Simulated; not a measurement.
**CH3PSSe: one molecule under many settings**

How do the results and run time of CH3PSSe respond when the settings are drawn wide?

Program: an electronic-structure code, Gaussian basis. Level of theory: the settings change from run to run. These are calculated values, not measurements.

**1. The relaxed structure**

The geometry comes from an earlier relaxation with PBE0-D4 in a triple-zeta def2 set; it is a stationary point, not always the lowest conformer.

SMILES `PSC=[Se]`, 7 atoms, charge 0, spin multiplicity 1.

Atoms are counted from 1 here; the program's logs count them from 0.

Bond lengths: P1–S2 2.128 Å, P1–H5 1.419 Å, P1–H6 1.419 Å, S2–C3 1.715 Å, C3–Se4 1.760 Å, C3–H7 1.090 Å. Angles: S2–P1–H5 96.4°, S2–P1–H6 96.4°, H5–P1–H6 93.4°, P1–S2–C3 100.5°, S2–C3–Se4 123.5°, S2–C3–H7 114.7°, Se4–C3–H7 121.8°.

**2. wPBEh/aug-pcseg-2**

Options: atoms shaken by 0.03 Å, density fitting with cc-pVTZ-jkfit.

Input file in.yaml:

```yaml
crystal:
  periodic: [false, false, false]
  atoms:
    - {symbol: P, position_ang: [-0.384581, 1.491623, -0.176514]}
    - {symbol: S, position_ang: [-0.739896, -0.500909, 0.347124]}
    - {symbol: C, position_ang: [0.791193, -1.263614, -0.097647]}
    - {symbol: Se, position_ang: [1.135335, -2.984172, 0.085275]}
    - {symbol: H, position_ang: [-1.575661, 1.738110, -0.815560]}
    - {symbol: H, position_ang: [-0.730854, 2.089471, 1.135022]}
    - {symbol: H, position_ang: [1.544473, -0.605199, -0.550491]}
basis:
  gaussian: {orbitals: aug-pcseg-2, fitting: {mean_field: cc-pVTZ-jkfit}}
hamiltonian: {xc: {name: wPBEh}}
```

Launch:

```bash
$ dft run in.yaml --threads 2 --pin off --events-out ev --progress --plain --max-ram 4352MiB
```

What it wrote:

```text
Functional definition: wPBEh
  name "wPBEh"
  cite "Heyd, Scuseria & Ernzerhof, J. Chem. Phys. 118, 8207 (2003) doi:10.1063/1.1564060"
  cite "Krukau, Vydrov, Izmaylov & Scuseria, J. Chem. Phys. 125, 224106 (2006) doi:10.1063/1.2404663"
  cite "Heyd & Scuseria, J. Chem. Phys. 120, 7274 (2004) doi:10.1063/1.1668634"
  cite "Ernzerhof & Perdew, J. Chem. Phys. 109, 3313 (1998) doi:10.1063/1.476928"
  cite "Perdew, Burke & Ernzerhof, Phys. Rev. Lett. 77, 3865 (1996) doi:10.1103/PhysRevLett.77.3865"
  parent pbe
  parameter a = 0.25
  parameter omega = 0.11/bohr
  exchange = wpbe_x - a*pbe_x_sr(omega) + a*exact_x_sr(omega)
  correlation = pbe_c
618 factors; integrals over basis functions are off by at most 9.0e-1 eV
618 factors; integrals over basis functions are off by at most 6.5e-6 eV
mean field evaluation 1: about -86540.9087 eV, gradient 4.5e1 eV
mean field evaluation 2: about -86526.1443 eV, gradient 8.0e1 eV
mean field evaluation 4: about -86545.7189 eV, gradient 5.6e0 eV
mean field evaluation 8: about -86545.8083 eV, gradient 1.3e-1 eV
mean field evaluation 16: about -86545.8083 eV, gradient 4.6e-5 eV
mean field -86545.80829966 eV, -3180.4997921567 hartree, gradient 4.6e-5 eV, S^2 0.000000; 0 other end points of the search recorded, 0 dependent functions left out
reference -86545.80836680 eV, -3180.4997946240 hartree; 37, 37 occupied and 237, 237 virtual orbitals, 618 factors
Total energy: -86545.80836680 eV, -3180.4997946240 hartree
```

Wall time 9.5 s (2 threads of Arm Neoverse V1, shared host); peak memory 0.83 GiB.

**3. PBEsol/x2c-TZVPPall**

This run has charge +1, multiplicity 2, restricted open-shell orbitals, atoms shaken by 0.15 Å.

Input file in.yaml:

```yaml
crystal:
  periodic: [false, false, false]
  atoms:
    - {symbol: P, position_ang: [-0.433053, 1.609594, 0.002746]}
    - {symbol: S, position_ang: [-0.768953, -0.187062, 0.360415]}
    - {symbol: C, position_ang: [0.914120, -1.504952, 0.086409]}
    - {symbol: Se, position_ang: [0.950216, -3.023722, 0.053110]}
    - {symbol: H, position_ang: [-1.671095, 1.779966, -0.981939]}
    - {symbol: H, position_ang: [-0.571613, 2.064269, 1.033175]}
    - {symbol: H, position_ang: [1.452906, -0.792933, -0.532799]}
basis:
  gaussian: {orbitals: x2c-TZVPPall}
total_charge: 1
magnetization: {spin_polarized: false, initial_magnetization: 1}
hamiltonian: {xc: {name: PBEsol}}
```

Launched as before.

What it wrote:

```text
Functional definition: PBEsol
  name "PBEsol"
  cite "Perdew et al., Phys. Rev. Lett. 100, 136406 (2008) doi:10.1103/PhysRevLett.100.136406"
  cite "Perdew, Burke & Ernzerhof, Phys. Rev. Lett. 77, 3865 (1996) doi:10.1103/PhysRevLett.77.3865"
  parent pbesol
  exchange = pbesol_x
  correlation = pbesol_c
1322 factors; their error is unknown
mean field evaluation 1: about -87243.9638 eV, gradient 9.9e1 eV
mean field evaluation 2: about -87171.8943 eV, gradient 1.7e2 eV
mean field evaluation 4: about -87259.9489 eV, gradient 4.5e1 eV
mean field evaluation 8: about -87268.1823 eV, gradient 6.5e-1 eV
mean field evaluation 16: about -87268.1526 eV, gradient 1.2e-3 eV
mean field evaluation 32: about -87232.2720 eV, gradient 9.8e1 eV
mean field -87268.15264928 eV, -3207.0454573827 hartree, gradient 2.5e-5 eV, S^2 0.750000; 3 other end points of the search recorded, 0 dependent functions left out
reference -87268.15268675 eV, -3207.0454587597 hartree; 37, 36 occupied and 168, 169 virtual orbitals, 1322 factors
Total energy: -87268.15268675 eV, -3207.0454587597 hartree
Relativity: scalar
```

Wall time 12 s (2 threads of Arm Neoverse V1, shared host).

**4. revPBE/aug-cc-pVDZ**

Input file in.yaml:

```yaml
crystal:
  periodic: [false, false, false]
  atoms:
    - {symbol: P, position_ang: [-0.306322, 1.497718, -0.148981]}
    - {symbol: S, position_ang: [-0.697152, -0.522578, 0.392010]}
    - {symbol: C, position_ang: [0.767068, -1.268351, -0.100566]}
    - {symbol: Se, position_ang: [1.089099, -2.988699, 0.080606]}
    - {symbol: H, position_ang: [-1.546200, 1.729619, -0.798702]}
    - {symbol: H, position_ang: [-0.742770, 2.074427, 1.071719]}
    - {symbol: H, position_ang: [1.497574, -0.590135, -0.541786]}
basis:
  gaussian: {orbitals: aug-cc-pVDZ}
hamiltonian: {xc: {name: revPBE}}
```

Launched as before.

What it wrote:

```text
Functional definition: revPBE
  name "revPBE"
  cite "Zhang & Yang, Phys. Rev. Lett. 80, 890 (1998) doi:10.1103/PhysRevLett.80.890"
  cite "Perdew, Burke & Ernzerhof, Phys. Rev. Lett. 77, 3865 (1996) doi:10.1103/PhysRevLett.77.3865"
  parameter kappa = 1.245
  parameter beta = 0.06672455060314922
  exchange = pbe_x(kappa = kappa, mu = beta*pi^2/3)
  correlation = pbe_c(beta = beta)
1519 factors; their error is unknown
mean field evaluation 1: about -86540.7935 eV, gradient 5.8e1 eV
mean field evaluation 2: about -86509.5251 eV, gradient 1.1e2 eV
mean field evaluation 4: about -86549.1405 eV, gradient 8.3e0 eV
mean field evaluation 8: about -86549.3809 eV, gradient 1.3e-1 eV
mean field evaluation 16: about -86549.3545 eV, gradient 1.4e-4 eV
mean field -86549.35445102 eV, -3180.6301108156 hartree, gradient 2.4e-5 eV, S^2 0.000000; 0 other end points of the search recorded, 0 dependent functions left out
reference -86549.35454479 eV, -3180.6301142616 hartree; 37, 37 occupied and 103, 103 virtual orbitals, 1519 factors
Total energy: -86549.35454479 eV, -3180.6301142616 hartree
```

Wall time 3.9 s (2 threads of Arm Neoverse V1, shared host).

**5. B3LYP5/def2-SVPD**

Set apart from the defaults: relativity set to none.

in.yaml: that of step 4 with these lines changed.

```diff
@@ -11,3 +11,4 @@
 basis:
-  gaussian: {orbitals: aug-cc-pVDZ}
-hamiltonian: {xc: {name: revPBE}}
+  gaussian: {orbitals: def2-SVPD}
+hamiltonian: {xc: {name: B3LYP5}, pseudopotentials: {relativity: none}}
+output: {forces: true}
```

The command is unchanged.

What it wrote:

```text
Functional definition: B3LYP5
  name "B3LYP5"
  cite "Stephens, Devlin, Chabalowski & Frisch, J. Phys. Chem. 98, 11623 (1994) doi:10.1021/j100096a001"
  cite "Becke, Phys. Rev. A 38, 3098 (1988) doi:10.1103/PhysRevA.38.3098"
  cite "Lee, Yang & Parr, Phys. Rev. B 37, 785 (1988) doi:10.1103/PhysRevB.37.785"
  cite "Vosko, Wilk & Nusair, Can. J. Phys. 58, 1200 (1980) doi:10.1139/p80-159"
  parameter a0 = 0.2
  parameter ax = 0.72
  parameter ac = 0.81
  exchange = (1 - a0 - ax)*slater_x + ax*b88_x + a0*exact_x
  correlation = (1 - ac)*vwn5_c + ac*lyp_c
1295 factors; integrals over basis functions are off by at most 1.1e-3 eV
mean field evaluation 1: about -86535.7322 eV, gradient 3.2e1 eV
mean field evaluation 2: about -86529.5968 eV, gradient 5.5e1 eV
mean field evaluation 4: about -86538.2172 eV, gradient 5.4e0 eV
mean field evaluation 8: about -86538.3360 eV, gradient 8.8e-2 eV
mean field evaluation 16: about -86538.3360 eV, gradient 5.4e-5 eV
mean field -86538.33602776 eV, -3180.2251912292 hartree, gradient 5.4e-5 eV, S^2 0.000000; 0 other end points of the search recorded, 0 dependent functions left out
the calculation of the forces begins
reference -86538.33630311 eV, -3180.2252013483 hartree; 37, 37 occupied and 99, 99 virtual orbitals, 1295 factors
Total energy: -86538.33630311 eV, -3180.2252013483 hartree
Atom 0 at    -0.306322     1.497718    -0.148981 Å, force     0.245273     0.615043    -0.219207 eV/Å
Atom 1 at    -0.697152    -0.522578     0.392010 Å, force    -0.608127    -0.322098     0.321236 eV/Å
Atom 2 at     0.767068    -1.268351    -0.100566 Å, force     0.178680    -0.033745    -0.070678 eV/Å
Atom 3 at     1.089099    -2.988699     0.080606 Å, force     0.161227    -0.567126     0.035427 eV/Å
Atom 4 at    -1.546200     1.729619    -0.798702 Å, force    -0.153525     0.045715    -0.103803 eV/Å
Atom 5 at    -0.742770     2.074427     1.071719 Å, force    -0.039479     0.094998     0.160738 eV/Å
Atom 6 at     1.497574    -0.590135    -0.541786 Å, force     0.215952     0.167213    -0.123713 eV/Å
Dipole moment:    -0.191007     0.677330    -0.043382 e Å
```

Run time: 4.7 s. Hardware: 2 threads of Arm Neoverse V1, shared host.

Largest force 0.759 eV/Å, dipole 3.39 D.

**6. PBE-QIDH/x2c-TZVPPall**

Options: charge -1, multiplicity 2, density fitting with cc-pVTZ-jkfit.

in.yaml: that of step 5 with these lines changed.

```diff
@@ -11,4 +11,6 @@
 basis:
-  gaussian: {orbitals: def2-SVPD}
-hamiltonian: {xc: {name: B3LYP5}, pseudopotentials: {relativity: none}}
+  gaussian: {orbitals: x2c-TZVPPall, fitting: {mean_field: cc-pVTZ-jkfit}}
+total_charge: -1
+magnetization: {spin_polarized: true, initial_magnetization: 1}
+hamiltonian: {xc: {name: PBE-QIDH}}
 output: {forces: true}
```

Launched as before.

What it wrote:

```text
Functional definition: PBE-QIDH
  name "PBE-QIDH"
  cite "Brémond, Sancho-García, Pérez-Jiménez & Adamo, J. Chem. Phys. 141, 031101 (2014) doi:10.1063/1.4890314"
  cite "Perdew, Burke & Ernzerhof, Phys. Rev. Lett. 77, 3865 (1996) doi:10.1103/PhysRevLett.77.3865"
  parameter a = 3^(-1/3)
  parameter c = 1/3
  exchange = (1 - a)*pbe_x + a*exact_x
  correlation = (1 - c)*pbe_c + c*(mp2_os + mp2_ss)
618 factors; integrals over basis functions are off by at most 1.3e0 eV
mean field evaluation 1: about -87342.9000 eV, gradient 1.6e1 eV
mean field evaluation 2: about -87342.8997 eV, gradient 1.6e1 eV
mean field evaluation 4: about -87344.8381 eV, gradient 2.4e0 eV
mean field evaluation 8: about -87344.8954 eV, gradient 1.5e-1 eV
mean field evaluation 16: about -87344.8959 eV, gradient 5.7e-4 eV
mean field -87344.89592808 eV, -3209.8657208600 hartree, gradient 7.1e-6 eV, S^2 0.766264; 0 other end points of the search recorded, 0 dependent functions left out
20 core orbitals not correlated: weight in the atoms' cores, before any rotation towards them, 1.000 or more for the frozen orbitals, at most 0.000 for the correlated occupied ones
reference -87344.89593936 eV, -3209.8657212746 hartree; 18, 17 occupied and 167, 168 virtual orbitals, 618 factors
second order -23.69211270 eV of doubles, -0.00000000 eV of singles
the calculation of the forces begins
Total energy: -87352.79331026 eV, -3210.1559443021 hartree
Relativity: scalar
Atom 0 at    -0.306322     1.497718    -0.148981 Å, force    -0.387434    -0.693508     0.295419 eV/Å
Atom 1 at    -0.697152    -0.522578     0.392010 Å, force    -0.739491     0.725037     0.183983 eV/Å
Atom 2 at     0.767068    -1.268351    -0.100566 Å, force     1.090786     1.854641    -0.814694 eV/Å
Atom 3 at     1.089099    -2.988699     0.080606 Å, force     0.160780    -2.109384     0.323041 eV/Å
Atom 4 at    -1.546200     1.729619    -0.798702 Å, force     0.108781     0.179229     0.053540 eV/Å
Atom 5 at    -0.742770     2.074427     1.071719 Å, force     0.014965     0.139756    -0.165734 eV/Å
Atom 6 at     1.497574    -0.590135    -0.541786 Å, force    -0.248387    -0.095771     0.124445 eV/Å
Dipole moment:    -0.313620     0.863670    -0.025010 e Å
```

Wall time 31 s (2 threads of Arm Neoverse V1, shared host); peak memory 0.93 GiB.

Largest force 2.301 eV/Å, ⟨S²⟩ 0.766.

(Continued in part 2 of 2.)
